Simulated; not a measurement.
# TiAl3: scans of the energy surface, part 2 of 3

This session takes TiAl3 and sets out to disturb the structure and relax it again and break the symmetry and see whether a relaxation comes back.

DFT PBEsol, scalar-relativistic, plane waves, PAW. The steps go on from the part before.

## (5) Relaxing from there

The input, input.yaml:

```yaml
crystal:
  lattice:
    - [3.9483448101, 0.0, 0.0]
    - [0.0, 3.9483448101, 0.0]
    - [0.0, 0.0, 7.8966896202]
  atoms:
    - { symbol: Ti, position: [0.0021515168, -0.0034874583, -0.0116939319] }
    - { symbol: Ti, position: [0.0021515168, -0.0034874583, 0.4883060681] }
    - { symbol: Al, position: [0.4849393821, 0.524412208, 0.581857523] }
    - { symbol: Al, position: [0.5021515168, 0.4965125417, -0.0116939319] }
    - { symbol: Al, position: [0.5021515168, -0.0034874583, 0.2383060681] }
    - { symbol: Al, position: [0.5021515168, -0.0034874583, 0.7383060681] }
    - { symbol: Al, position: [0.0021515168, 0.4965125417, 0.2383060681] }
    - { symbol: Al, position: [0.0021515168, 0.4965125417, 0.7383060681] }
basis:
  ecutwfc: 420
kpoints:
  mp_grid: { grid: [8, 8, 4] }
hamiltonian:
  xc: pbesol
scf:
  occupations: { method: gaussian, width: 0.15 }
output:
  forces: true
  stress: true
  eigenvalues: true
relax:
  adjacent_minimum: "off"
  f_tol: 0.01
  max_steps: 80
  cell: { stress_tol: 0.1 }
```

Started as:

```sh
> dft run input.yaml --threads 2 --pin off --max-ram 5120MiB --backend cpu --events-out ev --progress --plain --runs-dir out
```

The log of the run:

```text
Warning: RAYON_NUM_THREADS=2 ignored (pool sized by the plan → 2); use --threads N
Engine: dft, aarch64-unknown-linux-gnu
Pseudopotentials: kind: paw
Pseudopotential: Ti, paw, valence charge 12, recommended cutoff 420 eV (normal), Ti.paw
Pseudopotential: Al, paw, valence charge 3, recommended cutoff 420 eV (normal), Al.paw
Functional definition: PBEsol
  exchange = pbesol_x
  correlation = pbesol_c
Crystal: 8 atoms, lattice volume = 123.105 Å³
Basis set: ecut = 420 eV, 2435 PW (Γ), exchange–correlation on 54×54×108 points (8 copies of the dense FFT grid, shifted against one another)
Bands: 29, of which v1, the nominal top of the filled ones, is band 21 counted from 1 (20 counted from 0)
Symmetry: 1 space group operations
Space group: P1 (ITA 1), of the structure as read, at distance tolerance 5.0e-5 Å
k-points: 132 of 256 (time reversal used)
Non-local potential: Ti, projectors of the file, l = 0: 3, l = 1: 2, l = 2: 3, l = 3: 1
Non-local potential: Al, projectors of the file, l = 0: 2, l = 1: 2, l = 2: 1
PAW form: soft (Blöchl's): semilocal exchange-correlation on the pseudo side does not see the compensation charge
PAW frozen core: Ti, regenerated for the run's functional, and the local potential with it (the file was generated under x = pbe(κ = 0.804, μ = 0.2195149727645171), c = pbe(β = 0.06672455060314922))
PAW frozen core: Al, regenerated for the run's functional, and the local potential with it (the file was generated under x = pbe(κ = 0.804, μ = 0.2195149727645171), c = pbe(β = 0.06672455060314922))
PAW one-centre angular grid: Ti, 590 points (default); XC on 64 Gauss nodes
PAW one-centre angular grid: Al, 110 points (default); XC on 64 Gauss nodes
Initial density: superposition of atomic densities (neutral atoms: chi_scale 0, normalization atom), corrected by the library's trained network
Initial wavefunctions: pseudopotential atomic-orbital guess
Functional: x = pbesol(κ = 0.804, μ = 0.12345679012345678), c = pbesol(β = 0.046)
SCF iter   1: F=—  HF=-8095.979234 eV  |F-HF|=—  |Δ(HF+E_count)|=         —  Δρ=3.47e-3  dr2=1.24e-2  ethr=1.77e-3  ⟨swp⟩=6.4  Hψ=19010  notcnv=0
preconditioner: auto → Kerker (q_TF=auto, 2.281 Å⁻¹)  [metal: Δε(μ)=0.003 eV  Ē_g=5.359 eV  σ=0.150 eV  W_gap=0.01  n_scr=28 (ndim 8)  ℏωp=17.1 eV  f_vac=0.000  D(μ)=4.40/eV (n_scr^D=38)]
SCF iter   2: F=—  HF=-8095.976999 eV  |F-HF|=—  |Δ(HF+E_count)|=   2.23e-3  Δρ=1.93e-3  dr2=4.86e-3  ethr=2.95e-5  ⟨swp⟩=1.4  Hψ=5246  notcnv=0
SCF iter   3: F=—  HF=-8095.975884 eV  |F-HF|=—  |Δ(HF+E_count)|=   1.11e-3  Δρ=3.29e-4  dr2=3.26e-4  ethr=1.16e-5  ⟨swp⟩=2.8  Hψ=6218  notcnv=0
SCF iter   4: F=—  HF=-8095.975838 eV  |F-HF|=—  |Δ(HF+E_count)|=   4.58e-5  Δρ=8.94e-5  dr2=1.86e-5  ethr=7.77e-7  ⟨swp⟩=2.0  Hψ=4263  notcnv=0
SCF iter   5: F=—  HF=-8095.975762 eV  |F-HF|=—  |Δ(HF+E_count)|=   7.65e-5  Δρ=3.13e-5  dr2=3.38e-6  ethr=4.44e-8  ⟨swp⟩=2.8  Hψ=6592  notcnv=0
SCF iter   6: F=-8095.975761 eV  HF=-8095.975761 eV  |F-HF|=7.15e-8  |Δ(HF+E_count)|=   5.16e-7  Δρ=4.35e-6  dr2=8.71e-8  ethr=2.38e-10  ⟨swp⟩=7.4  Hψ=17154  notcnv=0
SCF 1 converged in 6 iterations: F = -8095.975761 eV  dr2 = 8.71e-8
relax step   1: F+E_penalty+E_count = -8095.97576117 eV  Δ(F+E_penalty+E_count) = +0.000e0 eV  max|allowed force component| = 5.969e0 eV/Å  Δτ_max = 0.0000 Å  P = +6.390 GPa  Ω = 123.105 Å³  (6 SCF iters, dr2 threshold 1.00e-7 eV, accepted)
Crystal: 8 atoms, lattice volume = 123.486 Å³
Basis set: ecut = 420 eV, 2431 PW (Γ), exchange–correlation on 54×54×108 points (8 copies of the dense FFT grid, shifted against one another)
Initial density: handed on by an earlier stage of this run
Initial wavefunctions: those handed on with the density
iter 1 solved again at ethr=7.89e-4 eV; its pass at ethr=3.10e-3 eV (dr2=3.31e-1 eV) is discarded
SCF iter   1: F=—  HF=-8097.167601 eV  |F-HF|=—  |Δ(HF+E_count)|=         —  Δρ=8.39e-3  dr2=3.23e-1  ethr=7.89e-4  ⟨swp⟩=1.0  Hψ=20081  notcnv=0
preconditioner: auto → Kerker (q_TF=auto, 2.279 Å⁻¹)  [metal: Δε(μ)=0.027 eV  Ē_g=5.300 eV  σ=0.150 eV  W_gap=0.10  n_scr=28 (ndim 8)  ℏωp=17.0 eV  f_vac=0.000  D(μ)=4.52/eV (n_scr^D=38)]
SCF iter   2: F=—  HF=-8097.137085 eV  |F-HF|=—  |Δ(HF+E_count)|=   3.05e-2  Δρ=4.41e-3  dr2=1.04e-1  ethr=7.68e-4  ⟨swp⟩=1.0  Hψ=3828  notcnv=0
SCF iter   3: F=—  HF=-8097.122685 eV  |F-HF|=—  |Δ(HF+E_count)|=   1.44e-2  Δρ=4.78e-4  dr2=1.08e-3  ethr=2.47e-4  ⟨swp⟩=2.2  Hψ=4850  notcnv=0
SCF iter   4: F=—  HF=-8097.122607 eV  |F-HF|=—  |Δ(HF+E_count)|=   7.82e-5  Δρ=1.61e-4  dr2=5.13e-5  ethr=2.58e-6  ⟨swp⟩=2.2  Hψ=5469  notcnv=0
SCF iter   5: F=—  HF=-8097.122561 eV  |F-HF|=—  |Δ(HF+E_count)|=   4.56e-5  Δρ=3.92e-5  dr2=3.00e-6  ethr=1.22e-7  ⟨swp⟩=2.4  Hψ=5391  notcnv=0
SCF iter   6: F=-8097.122560 eV  HF=-8097.122560 eV  |F-HF|=1.31e-7  |Δ(HF+E_count)|=   7.07e-7  Δρ=8.46e-6  dr2=1.44e-7  ethr=1.90e-9  ⟨swp⟩=7.4  Hψ=18009  notcnv=0
SCF 2 converged in 6 iterations: F = -8097.122560 eV  dr2 = 1.44e-7
relax step   2: F+E_penalty+E_count = -8097.12256010 eV  Δ(F+E_penalty+E_count) = -1.147e0 eV  max|allowed force component| = 3.927e0 eV/Å  Δτ_max = 0.1945 Å  P = +2.774 GPa  Ω = 123.486 Å³  energy of the carried Pulay correction = -1.271e-4 eV  (6 SCF iters, dr2 threshold 8.00e-7 eV, accepted)
Crystal: 8 atoms, lattice volume = 123.182 Å³
iter 1 solved again at ethr=5.32e-4 eV; its pass at ethr=3.10e-3 eV (dr2=2.23e-1 eV) is discarded
SCF iter   1: F=—  HF=-8097.849783 eV  |F-HF|=—  |Δ(HF+E_count)|=         —  Δρ=6.11e-3  dr2=2.14e-1  ethr=5.32e-4  ⟨swp⟩=1.0  Hψ=19813  notcnv=0
preconditioner: auto → Kerker (q_TF=auto, 2.280 Å⁻¹)  [metal: Δε(μ)=0.028 eV  Ē_g=5.325 eV  σ=0.150 eV  W_gap=0.11  n_scr=28 (ndim 8)  ℏωp=17.1 eV  f_vac=0.000  D(μ)=4.64/eV (n_scr^D=38)]
SCF iter   2: F=—  HF=-8097.825285 eV  |F-HF|=—  |Δ(HF+E_count)|=   2.45e-2  Δρ=3.51e-3  dr2=7.92e-2  ethr=5.10e-4  ⟨swp⟩=1.0  Hψ=3828  notcnv=0
SCF iter   3: F=—  HF=-8097.811649 eV  |F-HF|=—  |Δ(HF+E_count)|=   1.36e-2  Δρ=3.32e-4  dr2=4.83e-4  ethr=1.88e-4  ⟨swp⟩=2.1  Hψ=4854  notcnv=0
SCF iter   4: F=—  HF=-8097.811731 eV  |F-HF|=—  |Δ(HF+E_count)|=   8.21e-5  Δρ=1.24e-4  dr2=3.18e-5  ethr=1.15e-6  ⟨swp⟩=2.4  Hψ=5578  notcnv=0
SCF iter   5: F=—  HF=-8097.811724 eV  |F-HF|=—  |Δ(HF+E_count)|=   6.82e-6  Δρ=3.13e-5  dr2=1.90e-6  ethr=7.58e-8  ⟨swp⟩=2.5  Hψ=5572  notcnv=0
SCF iter   6: F=-8097.811723 eV  HF=-8097.811723 eV  |F-HF|=3.58e-8  |Δ(HF+E_count)|=   4.63e-7  Δρ=5.58e-6  dr2=4.33e-8  ethr=1.90e-9  ⟨swp⟩=7.2  Hψ=17661  notcnv=0
SCF 3 converged in 6 iterations: F = -8097.811723 eV  dr2 = 4.33e-8
relax step   3: F+E_penalty+E_count = -8097.81172336 eV  Δ(F+E_penalty+E_count) = -6.892e-1 eV  max|allowed force component| = 2.089e0 eV/Å  Δτ_max = 0.1948 Å  P = +0.980 GPa  Ω = 123.182 Å³  energy of the carried Pulay correction = -2.590e-5 eV  (6 SCF iters, dr2 threshold 8.00e-7 eV, accepted)
Crystal: 8 atoms, lattice volume = 122.927 Å³
iter 1 solved again at ethr=3.53e-4 eV; its pass at ethr=3.10e-3 eV (dr2=1.48e-1 eV) is discarded
SCF iter   1: F=—  HF=-8098.135498 eV  |F-HF|=—  |Δ(HF+E_count)|=         —  Δρ=5.44e-3  dr2=1.52e-1  ethr=3.53e-4  ⟨swp⟩=1.0  Hψ=20237  notcnv=0
preconditioner: auto → Kerker (q_TF=auto, 2.281 Å⁻¹)  [metal: Δε(μ)=0.001 eV  Ē_g=5.362 eV  σ=0.150 eV  W_gap=0.00  n_scr=28 (ndim 8)  ℏωp=17.1 eV  f_vac=0.000  D(μ)=4.65/eV (n_scr^D=38)]
SCF iter   2: F=—  HF=-8098.119301 eV  |F-HF|=—  |Δ(HF+E_count)|=   1.62e-2  Δρ=3.20e-3  dr2=5.76e-2  ethr=3.53e-4  ⟨swp⟩=1.0  Hψ=3828  notcnv=0
SCF iter   3: F=—  HF=-8098.109355 eV  |F-HF|=—  |Δ(HF+E_count)|=   9.95e-3  Δρ=2.86e-4  dr2=2.83e-4  ethr=1.37e-4  ⟨swp⟩=2.1  Hψ=4918  notcnv=0
SCF iter   4: F=—  HF=-8098.109496 eV  |F-HF|=—  |Δ(HF+E_count)|=   1.40e-4  Δρ=9.45e-5  dr2=1.39e-5  ethr=6.74e-7  ⟨swp⟩=2.3  Hψ=5599  notcnv=0
SCF iter   5: F=—  HF=-8098.109492 eV  |F-HF|=—  |Δ(HF+E_count)|=   3.09e-6  Δρ=2.35e-5  dr2=8.25e-7  ethr=3.30e-8  ⟨swp⟩=2.6  Hψ=6198  notcnv=0
SCF iter   6: F=-8098.109492 eV  HF=-8098.109492 eV  |F-HF|=3.40e-8  |Δ(HF+E_count)|=   1.97e-7  Δρ=5.13e-6  dr2=3.77e-8  ethr=1.90e-9  ⟨swp⟩=7.9  Hψ=17461  notcnv=0
SCF 4 converged in 6 iterations: F = -8098.109492 eV  dr2 = 3.77e-8
relax step   4: F+E_penalty+E_count = -8098.10949225 eV  Δ(F+E_penalty+E_count) = -2.978e-1 eV  max|allowed force component| = 5.132e-1 eV/Å  Δτ_max = 0.2000 Å  P = +0.269 GPa  Ω = 122.927 Å³  energy of the carried Pulay correction = +5.954e-5 eV  (6 SCF iters, dr2 threshold 8.00e-7 eV, accepted)
Crystal: 8 atoms, lattice volume = 123.181 Å³
iter 1 solved again at ethr=4.44e-5 eV; its pass at ethr=3.10e-3 eV (dr2=1.86e-2 eV) is discarded
SCF iter   1: F=—  HF=-8098.133169 eV  |F-HF|=—  |Δ(HF+E_count)|=         —  Δρ=1.96e-3  dr2=1.82e-2  ethr=4.44e-5  ⟨swp⟩=1.1  Hψ=17060  notcnv=0
preconditioner: auto → Kerker (q_TF=auto, 2.280 Å⁻¹)  [metal: Δε(μ)=0.008 eV  Ē_g=5.353 eV  σ=0.150 eV  W_gap=0.03  n_scr=28 (ndim 8)  ℏωp=17.1 eV  f_vac=0.000  D(μ)=4.65/eV (n_scr^D=38)]
SCF iter   2: F=—  HF=-8098.131416 eV  |F-HF|=—  |Δ(HF+E_count)|=   1.75e-3  Δρ=1.14e-3  dr2=6.52e-3  ethr=4.34e-5  ⟨swp⟩=1.0  Hψ=3828  notcnv=0
SCF iter   3: F=—  HF=-8098.130329 eV  |F-HF|=—  |Δ(HF+E_count)|=   1.09e-3  Δρ=1.11e-4  dr2=3.63e-5  ethr=1.55e-5  ⟨swp⟩=2.3  Hψ=5012  notcnv=0
SCF iter   4: F=—  HF=-8098.130494 eV  |F-HF|=—  |Δ(HF+E_count)|=   1.65e-4  Δρ=2.53e-5  dr2=9.59e-7  ethr=8.64e-8  ⟨swp⟩=2.5  Hψ=5631  notcnv=0
iter 5 did not close the SCF: its close was put off for the readings that it lacked (scf_convergence_deferred on its scf_iter line)
SCF iter   5: F=-8098.130494 eV  HF=-8098.130494 eV  |F-HF|=4.36e-8  |Δ(HF+E_count)|=   2.40e-7  Δρ=6.82e-6  dr2=7.17e-8  ethr=2.28e-9  ⟨swp⟩=2.2  Hψ=6415  notcnv=0
SCF iter   6: F=-8098.130494 eV  HF=-8098.130494 eV  |F-HF|=2.07e-9  |Δ(HF+E_count)|=   1.41e-8  Δρ=1.31e-6  dr2=2.73e-9  ethr=1.71e-10  ⟨swp⟩=3.7  Hψ=14561  notcnv=0
SCF 5 converged in 6 iterations: F = -8098.130494 eV  dr2 = 2.73e-9
relax step   5: F+E_penalty+E_count = -8098.13049365 eV  Δ(F+E_penalty+E_count) = -2.100e-2 eV  max|allowed force component| = 6.648e-3 eV/Å  Δτ_max = 0.0664 Å  P = -0.032 GPa  Ω = 123.181 Å³  energy of the carried Pulay correction = -2.552e-5 eV  (6 SCF iters, dr2 threshold 8.00e-7 eV, accepted)
Initial wavefunctions: pseudopotential atomic-orbital guess (no wavefunctions were taken with the density)
iter 1 solved again at ethr=5.74e-7 eV; its pass at ethr=3.10e-3 eV (dr2=2.41e-4 eV) is discarded
SCF iter   1: F=—  HF=-8098.130404 eV  |F-HF|=—  |Δ(HF+E_count)|=         —  Δρ=3.33e-6  dr2=1.08e-8  ethr=5.74e-7  ⟨swp⟩=2.6  Hψ=27034  notcnv=0
eigensolver tolerance schedule: the retry pair's looser diagonalisation over-reported the residual by 22244.35 of it (diagonalisation noise at an unbounded share of the residual, at the tolerance the schedule requests for it); recorded, not acted on — ethr = c·dr2/N_el stays at c = 1.0e-1
SCF iter   2: F=—  HF=-8098.130570 eV  |F-HF|=—  |Δ(HF+E_count)|=   1.66e-4  Δρ=1.60e-6  dr2=3.06e-9  ethr=2.58e-11  ⟨swp⟩=3.1  Hψ=7873  notcnv=0
SCF iter   3: F=—  HF=-8098.130570 eV  |F-HF|=—  |Δ(HF+E_count)|=  9.37e-11  Δρ=1.02e-6  dr2=1.24e-9  ethr=7.30e-12  ⟨swp⟩=1.0  Hψ=3828  notcnv=0
iter 4 did not close the SCF: its close was put off for the readings that it lacked (scf_convergence_deferred on its scf_iter line)
SCF iter   4: F=-8098.130570 eV  HF=-8098.130570 eV  |F-HF|=1.36e-11  |Δ(HF+E_count)|=  1.36e-10  Δρ=1.06e-7  dr2=2.29e-11  ethr=2.96e-12  ⟨swp⟩=2.4  Hψ=4993  notcnv=0
iter 5 did not close the SCF: its close was put off for the readings that it lacked (scf_convergence_deferred on its scf_iter line)
SCF iter   5: F=-8098.130570 eV  HF=-8098.130570 eV  |F-HF|=0.00e0  |Δ(HF+E_count)|=  7.28e-12  Δρ=2.75e-8  dr2=1.51e-12  ethr=1.00e-12  ⟨swp⟩=1.0  Hψ=3828  notcnv=0
iter 6 did not close the SCF: its close was put off for the readings that it lacked (scf_convergence_deferred on its scf_iter line)
SCF iter   6: F=-8098.130570 eV  HF=-8098.130570 eV  |F-HF|=2.73e-12  |Δ(HF+E_count)|=  9.09e-13  Δρ=5.43e-9  dr2=3.61e-14  ethr=1.00e-12  ⟨swp⟩=1.0  Hψ=3828  notcnv=0
iter 7 did not close the SCF: its close was put off for the readings that it lacked (scf_convergence_deferred on its scf_iter line)
SCF iter   7: F=-8098.130570 eV  HF=-8098.130570 eV  |F-HF|=0.00e0  |Δ(HF+E_count)|=  2.73e-12  Δρ=1.45e-9  dr2=3.36e-15  ethr=1.00e-12  ⟨swp⟩=1.0  Hψ=3828  notcnv=0
SCF iter   8: F=-8098.130570 eV  HF=-8098.130570 eV  |F-HF|=0.00e0  |Δ(HF+E_count)|=  1.82e-12  Δρ=6.02e-10  dr2=4.51e-16  ethr=1.00e-12  ⟨swp⟩=1.0  Hψ=8194  notcnv=0
SCF 6 converged in 8 iterations: F = -8098.130570 eV  dr2 = 4.51e-16
relax step   6: F+E_penalty+E_count = -8098.13056988 eV  Δ(F+E_penalty+E_count) = -7.623e-5 eV  max|allowed force component| = 6.671e-3 eV/Å  Δτ_max = 0.0000 Å  P = -0.030 GPa  Ω = 123.181 Å³  stress off target by 3.19e-2 GPa  SCF on the basis re-selected at this cell (its energy is not comparable with the rows above)  (8 SCF iters)
basis re-selected at this cell: Δ(F+E_penalty+E_count) = -7.623e-5 eV, ΔP = +0.002 GPa vs the last step (what re-selecting the basis moved, of the pressure what is left beyond the Pulay correction that the steps carried, after the strain that the cell walked since its last selection, with what the two solves' SCF thresholds leave and, on support functions, any second-order correction that the steps lacked; it is no measure of the basis error at this ecutwfc). This SCF's stress stands 3.19e-2 GPa from its target on what of the cell is left free (relax.cell.stress_tol is 1.00e-1 GPa) and its largest allowed force component is 6.67e-3 eV/Å (relax.f_tol is 1.00e-2 eV/Å): within both
SCF converged after 8 iterations
Free energy (F): -8098.130570 eV
Harris-Foulkes:  -8098.130570 eV  (|F-HF|=0.00e0)
Internal energy: -8098.078234 eV  (E = F + TS)
E sigma→0 (E₀):  -8098.104402 eV
Entropy (-TS):   -0.052336 eV (-6.542 meV/atom)
Fermi energy:    10.433760 eV
--- Per-component energies (eV) ---
  E_band       = -291.044343
  E_kinetic    = 692.230037
  E_local      = -2366.513443  (includes V_loc(G=0)·N_el)
  E_nonlocal   = 84.287283
  E_hartree    = 1044.384909
  E_xc         = -433.938288
  E_vxc        = -423.330267  (∫ρ·V_xc dr)
  E_paw        = -4776.354948  (= ΣΔE_a)
  E_vpaw       = -366.487976  (= ΣTr[D̂ρ^β])
  E_aug_tail   = 0.000203  (compensation charges beyond the density's cutoff)
  E_ewald      = -2342.567590
  E_core_change = 0.393603  (= ΣΔE_core)
  E_smearing   = -0.052336  (= −TS)
  E_closure    = -0.000000  (closes the sum)
  Σ components = -8098.130570   (vs F -8098.130570, Δ=0.00e0)
--- Forces (eV/Å), atoms counted from 1 ---
  atom   1  Ti    -0.00014928     0.00024046     0.00091895
  atom   2  Ti    -0.00031162     0.00049583     0.00115962
  atom   3  Al     0.00179041    -0.00301033    -0.00667111
  atom   4  Al     0.00011256    -0.00018360    -0.00029044
  atom   5  Al    -0.00040661    -0.00015794     0.00048762
  atom   6  Al     0.00074050     0.00313561     0.00213751
  atom   7  Al     0.00008257     0.00064498     0.00045189
  atom   8  Al    -0.00185850    -0.00116503     0.00180598
  max |Σ_I F_I| component: 2.67e-8 eV/Å
--- Stress (GPa, compression-positive) ---
       -0.031579      -0.000230      -0.001021
       -0.000230      -0.030823       0.001879
       -0.001021       0.001879      -0.026910
  P = ⅓ Tr σ = -0.0298 GPa (-0.298 kbar)
--- Band table (eV; the first three rows and the last of 132) ---
  k-point 0: bands = ["-46.2405", "-46.2397", "-22.6756", "-22.6544", "-22.6544", "-22.6544", "-22.6530", "-22.6530", "-0.3890", "1.6265", "2.4356", "7.3325", "7.3328", "8.1797", "8.1798", "8.2360", "8.2918", "8.2919", "8.2923", "10.6023", "10.6024", "10.6024", "10.8528", "11.1489", "11.1990", "11.1990", "11.3988", "11.4593", "11.8307"]
  k-point 1: bands = ["-46.2404", "-46.2398", "-22.6725", "-22.6575", "-22.6542", "-22.6542", "-22.6532", "-22.6532", "-0.2364", "0.9355", "3.3693", "6.3169", "7.4334", "8.0572", "8.2004", "8.2004", "8.2801", "8.2802", "8.8115", "10.3980", "10.6368", "10.6428", "10.6428", "10.8137", "11.0419", "11.0420", "11.7669", "12.2070", "12.3160"]
  k-point 2: bands = ["-46.2402", "-46.2400", "-22.6651", "-22.6649", "-22.6538", "-22.6538", "-22.6537", "-22.6537", "0.2138", "0.2153", "4.7968", "4.7975", "7.7095", "7.7101", "8.2439", "8.2440", "8.2453", "8.2454", "9.5094", "9.5095", "10.7230", "10.7231", "10.7905", "10.7905", "10.7914", "10.7915", "12.5153", "12.5169", "13.1016"]
  k-point 131: bands = ["-46.2386", "-46.2384", "-22.6717", "-22.6717", "-22.6716", "-22.6716", "-22.6610", "-22.6608", "3.7097", "3.7117", "4.6753", "4.6753", "4.6767", "4.6767", "6.0062", "6.0066", "8.0514", "8.0522", "8.1038", "8.1038", "8.1053", "8.1053", "11.3374", "11.3376", "11.6269", "11.6270", "12.8804", "12.8816", "13.0477"]
--- Relaxed structure (5 steps of the walk, 5 accepted, 1 SCFs on fresh bases) ---
  F+E_penalty+E_count = -8098.13056988 eV   max|allowed force component| = 6.671e-3 eV/Å   (the final SCF, on the basis selected at the relaxed cell)
  cell:  # Å, volume = 123.1813 Å³
    - [3.949214665571731, 5.447869915127872e-6, 2.3815581406588748e-5]
    - [5.447869915127872e-6, 3.949192411387907, -4.389945553529994e-5]
    - [4.7631162813177496e-5, -8.779891107059988e-5, 7.898153570979379]
  atoms:
    - { symbol: Ti, position: [1.0234697831345437e-5, -1.7206806445170612e-5, -1.1219598950838449e-5] }
    - { symbol: Ti, position: [-1.2663857492746328e-5, 2.2000723729799322e-5, 0.49996801290948195] }
    - { symbol: Al, position: [0.49994226893149163, 0.5000974198494597, 0.5001088681444459] }
    - { symbol: Al, position: [0.5000103440925204, 0.49998243771669165, -1.0135821367905972e-5] }
    - { symbol: Al, position: [0.5000080202404369, 1.883037139810456e-5, 0.2499969533311514] }
    - { symbol: Al, position: [0.49999545248699606, -9.667293966706227e-5, 0.7499723134609131] }
    - { symbol: Al, position: [-1.007138947079421e-5, 0.4999889597139328, 0.24999778457931154] }
    - { symbol: Al, position: [5.641449768701704e-5, 0.5000042312709002, 0.7499774226950152] }
```

Run time: 2.7 min. Hardware: 2 threads of Arm Neoverse V1, shared host; peak memory 0.65 GiB.

The steps of the relaxation:

| step | E - E(step 1) (eV/cell) | largest force component (eV/Å) | pressure (GPa) | volume (Å³) |
| --- | --- | --- | --- | --- |
| 1 | 0.0000 | 5.9692 | 6.39 | 123.10 |
| 2 | -1.1468 | 3.9268 | 2.77 | 123.49 |
| 3 | -1.8360 | 2.0888 | 0.98 | 123.18 |
| 4 | -2.1337 | 0.5132 | 0.27 | 122.93 |
| 5 | -2.1547 | 0.0066 | -0.03 | 123.18 |
| 6 | -2.1548 | 0.0067 | -0.03 | 123.18 |

Step 1 is the start. Step 6 repeats the geometry before it on a plane-wave basis chosen anew for that cell, so its energy need not be comparable with the rows above.

|  | before | after | change |
| --- | --- | --- | --- |
| a (Å) | 3.948 | 3.949 | 0.0 % |
| b (Å) | 3.948 | 3.949 | 0.0 % |
| c (Å) | 7.897 | 7.898 | 0.0 % |
| volume (Å³/atom) | 15.39 | 15.40 | +0.1 % |
| shortest distance (Å) | 2.237 | 2.791 | +24.8 % |
| space group (0.01 Å) | P1 | Pm-3m | changed |

## (6) Breaking the symmetry

A zone-boundary wave of random shape, sigma 0.15 Å. Displacements in the unstrained cell, with the mean shift removed:

| atom | ux (Å) | uy (Å) | uz (Å) |
| --- | --- | --- | --- |
| Ti1 | -0.033 | 0.099 | -0.205 |
| Ti2 | 0.033 | -0.099 | 0.205 |
| Al3 | 0.070 | -0.026 | 0.144 |
| Al4 | -0.070 | 0.026 | -0.144 |
| Al5 | -0.218 | 0.021 | -0.047 |
| Al6 | 0.218 | -0.021 | 0.047 |
| Al7 | 0.100 | 0.036 | -0.048 |
| Al8 | -0.100 | -0.036 | 0.048 |

## (7) Single point of the disturbed structure

The input, input.yaml:

```yaml
crystal:
  lattice:
    - [3.9483448101, 0.0, 0.0]
    - [0.0, 3.9483448101, 0.0]
    - [0.0, 0.0, 7.8966896202]
  atoms:
    - { symbol: Ti, position: [-0.0082405226, 0.0250082182, -0.0259829545] }
    - { symbol: Ti, position: [0.0082405226, -0.0250082182, 0.5259829545] }
    - { symbol: Al, position: [0.5178057698, 0.4933013559, 0.5182262809] }
    - { symbol: Al, position: [0.4821942302, 0.5066986441, -0.0182262809] }
    - { symbol: Al, position: [0.4448611023, 0.0052445376, 0.2440672982] }
    - { symbol: Al, position: [0.5551388977, -0.0052445376, 0.7559327018] }
    - { symbol: Al, position: [0.0252645506, 0.5092300343, 0.2439426502] }
    - { symbol: Al, position: [-0.0252645506, 0.4907699657, 0.7560573498] }
basis:
  ecutwfc: 420
kpoints:
  mp_grid: { grid: [8, 8, 4] }
hamiltonian:
  xc: pbesol
scf:
  occupations: { method: gaussian, width: 0.15 }
output:
  forces: true
  stress: true
  eigenvalues: true
```

Started as:

```sh
> dft run input.yaml --threads 2 --pin off --max-ram 5120MiB --backend cpu --events-out ev --progress --plain --runs-dir out
```

The log of the run, shortened:

```text
Warning: RAYON_NUM_THREADS=2 ignored (pool sized by the plan → 2); use --threads N
[...]
[... 4 set-up lines as earlier in the session ...]
[...]
Crystal: 8 atoms, lattice volume = 123.105 Å³
[...]
  atom   5  Al     1.48063605     0.03579924     0.22572484
  atom   6  Al    -2.61284069     0.04203213    -0.73701518
  atom   7  Al    -1.35038891    -0.11915158     0.31701008
  atom   8  Al     1.48813737     0.43040455    -0.53369866
[...]
--- Stress (GPa, compression-positive) ---
        3.522468       0.377784       1.255915
        0.377784       4.212871      -1.498086
        1.255915      -1.498086       5.495941
  P = ⅓ Tr σ = 4.4104 GPa (44.104 kbar)
--- Band table (eV; the first three rows and the last of 132) ---
[...]
```

Run time: 22 s. Hardware: 2 threads of Arm Neoverse V1, shared host; peak memory 0.6 GiB.

[end of part 2 of 3]
